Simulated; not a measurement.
# AsH− (doublet): wave-function methods side by side at distance As1–H2 = 1.548 Å, aug-cc-pVDZ

How much of the correlation energy of AsH− (doublet) does each wave-function method recover here?

The runs use an electronic-structure code, Gaussian basis; aug-cc-pVDZ, core rule «outside noble gas», up to 14 orbitals frozen.

The runs, in order: UHF; CCSD(T) on ROHF; CCSD(T) on UHF; BCCD(T) on ROHF; CISD as a restricted active space (open shells left free, so some higher excitations enter); CCSDT(Q) on ROHF; CCSDT(Q) on UHF; CCSDTQ on ROHF; CCSDTQ on UHF; CASSCF and MRCISD+Q, 3 electrons in 3 orbitals; CASSCF and NEVPT2, 3 electrons in 3 orbitals; CASSCF and MRCISD+Q, 7 electrons in 5 orbitals; CASSCF and NEVPT2, 7 electrons in 5 orbitals; Full CI.

1 further run of the same task is left out (for a known fault of the program). Runs told in other sessions of the task aren't counted.

### 1 The system

The geometry derives from a PBE0/def2-TZVPD stationary point (not a proven minimum). One bond is set to the value named and the two fragments are kept rigid. No spin-orbit coupling is included. The filled d shell of As may be among the frozen orbitals whatever the setting's name suggests.

2 atoms, charge -1, spin multiplicity 2.

Atoms are counted from 1 here; the program's logs count them from 0.

Bond lengths: As1–H2 1.548 Å.

As a file:

```csv
atom,x (Å),y (Å),z (Å)
As1,0.0000,0.0000,0.0000
H2,0.0000,0.0000,1.5478
```

In the tables R marks a restricted open-shell determinant and U an unrestricted one; 'pair' is the active space of 3 electrons in 3 orbitals; 'valence' is the active space of 7 electrons in 5 orbitals; energies count from the table's Hartree-Fock row.

### 2 UHF

File in.yaml:

```yaml
crystal:
  periodic: [false, false, false]
  atoms:
    - {symbol: As, position_ang: [0.000000, 0.000000, 0.000000]}
    - {symbol: H, position_ang: [0.000000, 0.000000, 1.547800]}
basis:
  gaussian: {orbitals: aug-cc-pVDZ}
total_charge: -1
magnetization: {spin_polarized: true, initial_magnetization: 1}
hamiltonian: {xc: hf}
output: {orbitals: {seedname: orbitals}}
```

Command:

```bash
dft run in.yaml --threads 1 --pin off --events-out ev --progress --plain --max-ram 4096MiB --backend cpu
```

Log:

```text
Functional definition: HF
  name "HF"
  cite "Fock, Z. Phys. 61, 126 (1930) doi:10.1007/BF01340294"
  parent pbe
  exchange = exact_x
  correlation = 0
509 factors; integrals over basis functions are off by at most 1.1e-3 eV
mean field evaluation 1: about -60809.4125 eV, gradient 8.4e0 eV
mean field evaluation 2: about -60809.4124 eV, gradient 8.4e0 eV
mean field evaluation 4: about -60810.1825 eV, gradient 9.7e-1 eV
mean field evaluation 8: about -60810.2043 eV, gradient 7.9e-3 eV
mean field evaluation 16: about -60809.9623 eV, gradient 1.8e0 eV
mean field evaluation 32: about -60809.0586 eV, gradient 1.6e-1 eV
mean field evaluation 64: about -60799.5316 eV, gradient 1.1e1 eV
mean field -60810.20427499 eV, -2234.7337884692 hartree, gradient 1.7e-5 eV, S^2 0.765329; 2 other end points of the search recorded, 0 dependent functions left out
reference -60810.20427499 eV, -2234.7337884692 hartree; 18, 17 occupied and 27, 28 virtual orbitals, 509 factors
Total energy: -60810.20427499 eV, -2234.7337884692 hartree
```

Run time: 1.2 s. Hardware: 1 thread of AMD EPYC 7R13, shared host; peak memory 0.33 GiB.

From the report: ⟨S²⟩ of the determinant 0.765 (pure doublet: 0.75).

### 3 CCSD(T) on ROHF

File in.yaml:

```yaml
crystal:
  periodic: [false, false, false]
  atoms:
    - {symbol: As, position_ang: [0.000000, 0.000000, 0.000000]}
    - {symbol: H, position_ang: [0.000000, 0.000000, 1.547800]}
basis:
  gaussian: {orbitals: aug-cc-pVDZ}
total_charge: -1
magnetization: {spin_polarized: false, initial_magnetization: 1}
correlation: {method: ccsd_t, electrons: outside_noble_gas}
output: {forces: true}
```

Same command.

Log, cut to the lines that bear on the results:

```text
Functional definition: HF
  name "HF"
  cite "Fock, Z. Phys. 61, 126 (1930) doi:10.1007/BF01340294"
  parent pbe
[...]
509 factors; integrals over basis functions are off by at most 1.1e-3 eV
[...]
mean field -60810.10770024 eV, -2234.7302394124 hartree, gradient 2.2e-6 eV, S^2 0.750000; 3 other end points of the search recorded, 0 dependent functions left out
[...]
determinant -60810.10770024 eV, -2234.7302394124 hartree, with singles and doubles -60813.64667043 eV, -2234.8602941681 hartree
determinant -60807.24172853 eV, -2234.6249168948 hartree, with singles and doubles -60810.68298258 eV, -2234.7513806486 hartree
14 core orbitals not correlated: weight in the atoms' cores, before any rotation towards them, 1.000 or more for the frozen orbitals, at most 0.000 for the correlated occupied ones
reference -60810.10770024 eV, -2234.7302394124 hartree; 4, 3 occupied and 27, 28 virtual orbitals, 509 factors
second order -2.93074617 eV of doubles, -0.05605162 eV of singles
cycle   1  -3.53910994 eV  change   -1.4e-4 eV  update   5.2e-4
[...]
cycle   7  -3.53924087 eV  change    2.5e-6 eV  update   1.7e-6
perturbative correction -0.11529244 eV, -0.0042369189 hartree
[...]
Total energy: -60813.76223355 eV, -2234.8645410343 hartree
Atom 0 at     0.000000     0.000000     0.000000 Å, force    -0.000000    -0.000000    -0.162142 eV/Å
Atom 1 at     0.000000     0.000000     1.547800 Å, force    -0.000000    -0.000000     0.162142 eV/Å
Dipole moment:     0.000000     0.000000    -0.025446 e Å
```

Wall time 3.1 s (1 thread of AMD EPYC 7R13, shared host); peak memory 0.33 GiB.

From the report: correlation -3.6545 eV; T1 0.020; largest double amplitude 0.07.

### 4 CCSD(T) on UHF

Changes to in.yaml since step 3:

```diff
@@ -8,3 +8,3 @@
 total_charge: -1
-magnetization: {spin_polarized: false, initial_magnetization: 1}
+magnetization: {spin_polarized: true, initial_magnetization: 1}
 correlation: {method: ccsd_t, electrons: outside_noble_gas}
```

Same command.

Log, cut to the lines that bear on the results:

```text
Functional definition: HF
  name "HF"
  cite "Fock, Z. Phys. 61, 126 (1930) doi:10.1007/BF01340294"
  parent pbe
[...]
509 factors; integrals over basis functions are off by at most 1.1e-3 eV
[...]
mean field -60810.20427499 eV, -2234.7337884692 hartree, gradient 1.7e-6 eV, S^2 0.765328; 16 other end points of the search recorded, 0 dependent functions left out
determinant -60810.20427499 eV, -2234.7337884692 hartree, with singles and doubles -60813.65136455 eV, -2234.8604666738 hartree
determinant -60809.06278948 eV, -2234.6918396502 hartree, with singles and doubles -60811.97647828 eV, -2234.7989157388 hartree
determinant -60808.63672705 eV, -2234.6761821449 hartree, with singles and doubles -60811.61916888 eV, -2234.7857848605 hartree
determinant -60807.85751747 eV, -2234.6475467208 hartree, with singles and doubles -60810.74851516 eV, -2234.7537889262 hartree
[...]
determinant -60806.84107598 eV, -2234.6101931849 hartree, with singles and doubles -60810.13286640 eV, -2234.7311642518 hartree
14 core orbitals not correlated: weight in the atoms' cores, before any rotation towards them, 1.000 or more for the frozen orbitals, at most 0.000 for the correlated occupied ones
reference -60810.20427499 eV, -2234.7337884692 hartree; 4, 3 occupied and 27, 28 virtual orbitals, 509 factors
second order -2.87863378 eV of doubles, -0.00000000 eV of singles
cycle   1  -3.44723895 eV  change   -1.5e-4 eV  update   5.8e-4
[...]
cycle   8  -3.44738170 eV  change    7.5e-7 eV  update   4.6e-7
perturbative correction -0.11245477 eV, -0.0041326364 hartree
[...]
Total energy: -60813.76411146 eV, -2234.8646100465 hartree
Atom 0 at     0.000000     0.000000     0.000000 Å, force    -0.000000    -0.000000    -0.162038 eV/Å
Atom 1 at     0.000000     0.000000     1.547800 Å, force     0.000000     0.000000     0.162038 eV/Å
Dipole moment:     0.000000     0.000000    -0.025403 e Å
```

Wall time 7.5 s (1 thread of AMD EPYC 7R13, shared host); peak memory 0.33 GiB.

From the report: ⟨S²⟩ of the determinant 0.765 (pure doublet: 0.75); correlation -3.5598 eV; T1 0.015; largest double amplitude 0.07.

### 5 BCCD(T) on ROHF

File in.yaml:

```yaml
crystal:
  periodic: [false, false, false]
  atoms:
    - {symbol: As, position_ang: [0.000000, 0.000000, 0.000000]}
    - {symbol: H, position_ang: [0.000000, 0.000000, 1.547800]}
basis:
  gaussian: {orbitals: aug-cc-pVDZ}
total_charge: -1
magnetization: {spin_polarized: false, initial_magnetization: 1}
correlation: {method: bccd_t, electrons: outside_noble_gas}
```

The command is unchanged.

Log, cut to the lines that bear on the results:

```text
Functional definition: HF
  name "HF"
  cite "Fock, Z. Phys. 61, 126 (1930) doi:10.1007/BF01340294"
  parent pbe
[...]
509 factors; integrals over basis functions are off by at most 1.1e-3 eV
[...]
mean field -60810.10770024 eV, -2234.7302394124 hartree, gradient 2.2e-6 eV, S^2 0.750000; 3 other end points of the search recorded, 0 dependent functions left out
[...]
determinant -60810.10770024 eV, -2234.7302394124 hartree, with singles and doubles -60813.64667043 eV, -2234.8602941681 hartree
determinant -60807.24172853 eV, -2234.6249168948 hartree, with singles and doubles -60810.68298258 eV, -2234.7513806486 hartree
14 core orbitals not correlated: weight in the atoms' cores, before any rotation towards them, 1.000 or more for the frozen orbitals, at most 0.000 for the correlated occupied ones
reference -60810.10770024 eV, -2234.7302394124 hartree; 4, 3 occupied and 27, 28 virtual orbitals, 509 factors
second order -2.93074617 eV of doubles, -0.05605162 eV of singles
cycle   1  -3.53832946 eV  change    6.4e-4 eV  update   3.6e-3
[...]
cycle   8  -3.53777899 eV  change   -5.2e-7 eV  update   3.4e-6
perturbative correction -0.11636584 eV, -0.0042763659 hartree
Total energy: -60813.76184507 eV, -2234.8645267582 hartree
```

It took 2.4 s on 1 thread of AMD EPYC 7R13, shared host; peak memory 0.33 GiB.

From the report: correlation -3.6541 eV; largest double amplitude 0.07.

### 6 CISD as a restricted active space (open shells left free, so some higher excitations enter)

Changes to in.yaml since step 5:

```diff
@@ -9,2 +9,2 @@
 magnetization: {spin_polarized: false, initial_magnetization: 1}
-correlation: {method: bccd_t, electrons: outside_noble_gas}
+correlation: {active_space: {ras: {orbitals: [3, 1, 27], electrons: 7, max_holes: 2, max_particles: 2}, fixed_orbitals: true}}
```

Launched as before.

Log:

```text
Functional definition: HF
  name "HF"
  cite "Fock, Z. Phys. 61, 126 (1930) doi:10.1007/BF01340294"
  parent pbe
  exchange = exact_x
  correlation = 0
509 factors; integrals over basis functions are off by at most 1.1e-3 eV
mean field evaluation 1: about -60809.3192 eV, gradient 1.2e1 eV
mean field evaluation 2: about -60809.3190 eV, gradient 1.2e1 eV
mean field evaluation 4: about -60810.0991 eV, gradient 9.6e-1 eV
mean field evaluation 8: about -60810.1077 eV, gradient 6.9e-4 eV
mean field evaluation 16: about -60810.1077 eV, gradient 2.4e-6 eV
mean field -60810.10770024 eV, -2234.7302394124 hartree, gradient 2.2e-6 eV, S^2 0.750000; 2 other end points of the search recorded, 0 dependent functions left out
reference -60810.10770024 eV, -2234.7302394124 hartree; 18, 17 occupied and 27, 28 virtual orbitals, 509 factors
state -60813.47932885 eV, -2234.8541444785 hartree
Total energy: -60813.47932885 eV, -2234.8541444785 hartree
```

Wall time 1.1 s (1 thread of AMD EPYC 7R13, shared host); peak memory 0.33 GiB.

From the report: 4,910 determinants.

### 7 CCSDT(Q) on ROHF

Changes to in.yaml since step 6:

```diff
@@ -9,2 +9,2 @@
 magnetization: {spin_polarized: false, initial_magnetization: 1}
-correlation: {active_space: {ras: {orbitals: [3, 1, 27], electrons: 7, max_holes: 2, max_particles: 2}, fixed_orbitals: true}}
+correlation: {method: ccsdt_q, electrons: outside_noble_gas}
```

Launched as before.

Log, cut to the lines that bear on the results:

```text
Functional definition: HF
  name "HF"
  cite "Fock, Z. Phys. 61, 126 (1930) doi:10.1007/BF01340294"
  parent pbe
[...]
765 factors; integrals over basis functions are off by at most 1.9e-7 eV
[...]
mean field -60810.10772204 eV, -2234.7302402135 hartree, gradient 2.2e-6 eV, S^2 0.750000; 3 other end points of the search recorded, 0 dependent functions left out
[...]
determinant -60810.10772204 eV, -2234.7302402135 hartree, with singles and doubles -60813.64668939 eV, -2234.8602948649 hartree
determinant -60807.24175003 eV, -2234.6249176848 hartree, with singles and doubles -60810.68227083 eV, -2234.7513544921 hartree
14 core orbitals not correlated: weight in the atoms' cores, before any rotation towards them, 1.000 or more for the frozen orbitals, at most 0.000 for the correlated occupied ones
reference -60810.10772204 eV, -2234.7302402135 hartree; 4, 3 occupied and 27, 28 virtual orbitals, 765 factors
second order -2.93074951 eV of doubles, -0.05605162 eV of singles
cycle   1  -3.39802418 eV  change   -4.1e-1 eV  update   6.3e-2
[...]
cycle  16  -3.67517026 eV  change   -1.3e-7 eV  update   6.5e-7
perturbative correction -0.00631531 eV, -0.0002320835 hartree
Total energy: -60813.78920761 eV, -2234.8655323129 hartree
```

It took 7.5 s on 1 thread of AMD EPYC 7R13, shared host; peak memory 0.33 GiB.

From the report: correlation -3.6815 eV; T1 0.020; largest double amplitude 0.08.

### 8 CCSDT(Q) on UHF

Changes to in.yaml since step 7:

```diff
@@ -8,3 +8,3 @@
 total_charge: -1
-magnetization: {spin_polarized: false, initial_magnetization: 1}
+magnetization: {spin_polarized: true, initial_magnetization: 1}
 correlation: {method: ccsdt_q, electrons: outside_noble_gas}
```

Same command.

Log, cut to the lines that bear on the results:

```text
Functional definition: HF
  name "HF"
  cite "Fock, Z. Phys. 61, 126 (1930) doi:10.1007/BF01340294"
  parent pbe
[...]
765 factors; integrals over basis functions are off by at most 1.9e-7 eV
[...]
mean field -60810.20429682 eV, -2234.7337892711 hartree, gradient 1.1e-6 eV, S^2 0.765328; 16 other end points of the search recorded, 0 dependent functions left out
determinant -60810.20429682 eV, -2234.7337892711 hartree, with singles and doubles -60813.65138370 eV, -2234.8604673777 hartree
determinant -60809.06281160 eV, -2234.6918404632 hartree, with singles and doubles -60811.97649887 eV, -2234.7989164954 hartree
determinant -60808.63674922 eV, -2234.6761829594 hartree, with singles and doubles -60811.61918740 eV, -2234.7857855411 hartree
determinant -60807.85754024 eV, -2234.6475475578 hartree, with singles and doubles -60810.74853820 eV, -2234.7537897732 hartree
determinant -60807.42187806 eV, -2234.6315372677 hartree, with singles and doubles -60810.31576989 eV, -2234.7378858312 hartree
determinant -60807.24882918 eV, -2234.6251778388 hartree, with singles and doubles -60810.68476643 eV, -2234.7514462036 hartree
determinant -60807.21653358 eV, -2234.6239909973 hartree, with singles and doubles -60810.03266013 eV, -2234.7274817394 hartree
determinant -60806.84109934 eV, -2234.6101940436 hartree, with singles and doubles -60810.13301840 eV, -2234.7311698376 hartree
14 core orbitals not correlated: weight in the atoms' cores, before any rotation towards them, 1.000 or more for the frozen orbitals, at most 0.000 for the correlated occupied ones
reference -60810.20429682 eV, -2234.7337892711 hartree; 4, 3 occupied and 27, 28 virtual orbitals, 765 factors
second order -2.87863711 eV of doubles, -0.00000000 eV of singles
cycle   1  -3.29430853 eV  change   -4.2e-1 eV  update   6.5e-2
[...]
cycle  16  -3.58080894 eV  change   -1.4e-7 eV  update   5.6e-7
perturbative correction -0.00638321 eV, -0.0002345787 hartree
Total energy: -60813.79148897 eV, -2234.8656161512 hartree
```

Run time: 13 s. Hardware: 1 thread of AMD EPYC 7R13, shared host; peak memory 0.33 GiB.

From the report: ⟨S²⟩ of the determinant 0.765 (pure doublet: 0.75); correlation -3.5872 eV; T1 0.015; largest double amplitude 0.08.

### 9 CCSDTQ on ROHF

Changes to in.yaml since step 8:

```diff
@@ -8,3 +8,3 @@
 total_charge: -1
-magnetization: {spin_polarized: true, initial_magnetization: 1}
-correlation: {method: ccsdt_q, electrons: outside_noble_gas}
+magnetization: {spin_polarized: false, initial_magnetization: 1}
+correlation: {method: ccsdtq, electrons: outside_noble_gas}
```

Command:

```bash
dft run in.yaml --threads 2 --pin off --events-out ev --progress --plain --max-ram 24576MiB --backend cuda --devices 0, --max-vram 18GiB
```

Log, cut to the lines that bear on the results:

```text
Functional definition: HF
  name "HF"
  cite "Fock, Z. Phys. 61, 126 (1930) doi:10.1007/BF01340294"
  parent pbe
[...]
765 factors; integrals over basis functions are off by at most 1.9e-7 eV
[...]
mean field -60810.10772204 eV, -2234.7302402135 hartree, gradient 2.2e-6 eV, S^2 0.750000; 3 other end points of the search recorded, 0 dependent functions left out
[...]
determinant -60810.10772204 eV, -2234.7302402135 hartree, with singles and doubles -60813.64668871 eV, -2234.8602948399 hartree
determinant -60807.24175003 eV, -2234.6249176848 hartree, with singles and doubles -60810.68226886 eV, -2234.7513544196 hartree
14 core orbitals not correlated: weight in the atoms' cores, before any rotation towards them, 1.000 or more for the frozen orbitals, at most 0.000 for the correlated occupied ones
reference -60810.10772204 eV, -2234.7302402135 hartree; 4, 3 occupied and 27, 28 virtual orbitals, 765 factors
second order -2.93074951 eV of doubles, -0.05605162 eV of singles
cycle   1  -3.39802527 eV  change   -4.1e-1 eV  update   6.4e-2
[...]
cycle  17  -3.68227710 eV  change   -9.7e-8 eV  update   7.7e-7
Total energy: -60813.78999914 eV, -2234.8655614011 hartree
```

Run time: 10 s. Hardware: 1 × H100 (card shared with other runs) with 2 threads of AMD EPYC 7R13, shared host; peak host memory 0.84 GiB.

From the report: correlation -3.6823 eV; T1 0.020; largest double amplitude 0.08.

### 10 CCSDTQ on UHF

Changes to in.yaml since step 9:

```diff
@@ -8,3 +8,3 @@
 total_charge: -1
-magnetization: {spin_polarized: false, initial_magnetization: 1}
+magnetization: {spin_polarized: true, initial_magnetization: 1}
 correlation: {method: ccsdtq, electrons: outside_noble_gas}
```

The command is unchanged.

Log, cut to the lines that bear on the results:

```text
Functional definition: HF
  name "HF"
  cite "Fock, Z. Phys. 61, 126 (1930) doi:10.1007/BF01340294"
  parent pbe
[...]
765 factors; integrals over basis functions are off by at most 1.9e-7 eV
[...]
mean field -60810.20429682 eV, -2234.7337892711 hartree, gradient 1.1e-6 eV, S^2 0.765328; 16 other end points of the search recorded, 0 dependent functions left out
determinant -60810.20429682 eV, -2234.7337892711 hartree, with singles and doubles -60813.65138290 eV, -2234.8604673481 hartree
determinant -60809.06281160 eV, -2234.6918404632 hartree, with singles and doubles -60811.97649825 eV, -2234.7989164726 hartree
determinant -60808.63674922 eV, -2234.6761829594 hartree, with singles and doubles -60811.61918711 eV, -2234.7857855302 hartree
determinant -60807.85754024 eV, -2234.6475475578 hartree, with singles and doubles -60810.74853740 eV, -2234.7537897436 hartree
determinant -60807.42187806 eV, -2234.6315372677 hartree, with singles and doubles -60810.31576955 eV, -2234.7378858186 hartree
determinant -60807.24882918 eV, -2234.6251778388 hartree, with singles and doubles -60810.68476633 eV, -2234.7514462000 hartree
determinant -60807.21653358 eV, -2234.6239909973 hartree, with singles and doubles -60810.03265884 eV, -2234.7274816918 hartree
determinant -60806.84109934 eV, -2234.6101940436 hartree, with singles and doubles -60810.13301638 eV, -2234.7311697634 hartree
14 core orbitals not correlated: weight in the atoms' cores, before any rotation towards them, 1.000 or more for the frozen orbitals, at most 0.000 for the correlated occupied ones
reference -60810.20429682 eV, -2234.7337892711 hartree; 4, 3 occupied and 27, 28 virtual orbitals, 765 factors
second order -2.87863711 eV of doubles, -0.00000000 eV of singles
cycle   1  -3.29430963 eV  change   -4.2e-1 eV  update   6.5e-2
[...]
cycle  17  -3.58777005 eV  change   -1.1e-7 eV  update   7.8e-7
Total energy: -60813.79206686 eV, -2234.8656373884 hartree
```

Wall time 12 s (1 × H100 (card shared with other runs) with 2 threads of AMD EPYC 7R13, shared host); peak host memory 0.84 GiB.

From the report: ⟨S²⟩ of the determinant 0.765 (pure doublet: 0.75); correlation -3.5878 eV; T1 0.015; largest double amplitude 0.08.

### 11 CASSCF and MRCISD+Q, 3 electrons in 3 orbitals

File in.yaml:

```yaml
crystal:
  periodic: [false, false, false]
  atoms:
    - {symbol: As, position_ang: [0.000000, 0.000000, 0.000000]}
    - {symbol: H, position_ang: [0.000000, 0.000000, 1.547800]}
basis:
  gaussian: {orbitals: aug-cc-pVDZ}
total_charge: -1
magnetization: {spin_polarized: false, initial_magnetization: 1}
correlation: {method: fic_mrcisd_q, electrons: outside_noble_gas, active_space: {window: {electrons: 3, orbitals: 3}}}
```

Command:

```bash
dft run in.yaml --threads 1 --pin off --events-out ev --progress --plain --max-ram 4096MiB --backend cpu
```

Log, cut to the lines that bear on the results:

```text
Functional definition: HF
  name "HF"
  cite "Fock, Z. Phys. 61, 126 (1930) doi:10.1007/BF01340294"
  parent pbe
[...]
509 factors; integrals over basis functions are off by at most 1.1e-3 eV
[...]
mean field -60810.10770024 eV, -2234.7302394124 hartree, gradient 2.2e-6 eV, S^2 0.750000; 2 other end points of the search recorded, 0 dependent functions left out
reference -60810.10770024 eV, -2234.7302394124 hartree; 18, 17 occupied and 27, 28 virtual orbitals, 509 factors
state -60810.54700607 eV, -2234.7463836037 hartree
contracted CI cycle   1: correlation 0.00000000 eV, 0.0000000000 hartree, residual 1.17e1 eV
contracted CI cycle   2: correlation -2.87363236 eV, -0.1056040413 hartree, residual 2.15e0 eV
contracted CI cycle   3: correlation -2.97785154 eV, -0.1094340258 hartree, residual 6.43e-1 eV
[...]
contracted CI cycle   3: correlation -3.17927696 eV, -0.1168362732 hartree, residual 7.42e-1 eV
contracted CI cycle   4: correlation -3.19497225 eV, -0.1174130645 hartree, residual 2.52e-1 eV
contracted CI cycle   5: correlation -3.19676917 eV, -0.1174791003 hartree, residual 9.21e-2 eV
contracted CI cycle   6: correlation -3.19701490 eV, -0.1174881306 hartree, residual 3.50e-2 eV
contracted CI cycle   7: correlation -3.19705098 eV, -0.1174894566 hartree, residual 1.29e-2 eV
contracted CI cycle   8: correlation -3.19705588 eV, -0.1174896365 hartree, residual 4.60e-3 eV
contracted CI cycle   9: correlation -3.19705649 eV, -0.1174896590 hartree, residual 1.67e-3 eV
contracted CI cycle  10: correlation -3.19705658 eV, -0.1174896621 hartree, residual 6.32e-4 eV
state -60810.30355819 eV, -2234.7374370593 hartree; corrected -60813.77393402 eV, -2234.8649710189 hartree
state -60810.54700607 eV, -2234.7463836037 hartree; corrected -60813.77893638 eV, -2234.8651548521 hartree
Total energy: -60813.77893638 eV, -2234.8651548521 hartree
```

Wall time 2.9 s (1 thread of AMD EPYC 7R13, shared host); peak memory 0.33 GiB.

From the report: 5 determinants; active occupations 1.97, 1.00, 0.03.

(Part 1 of 2 ends here.)
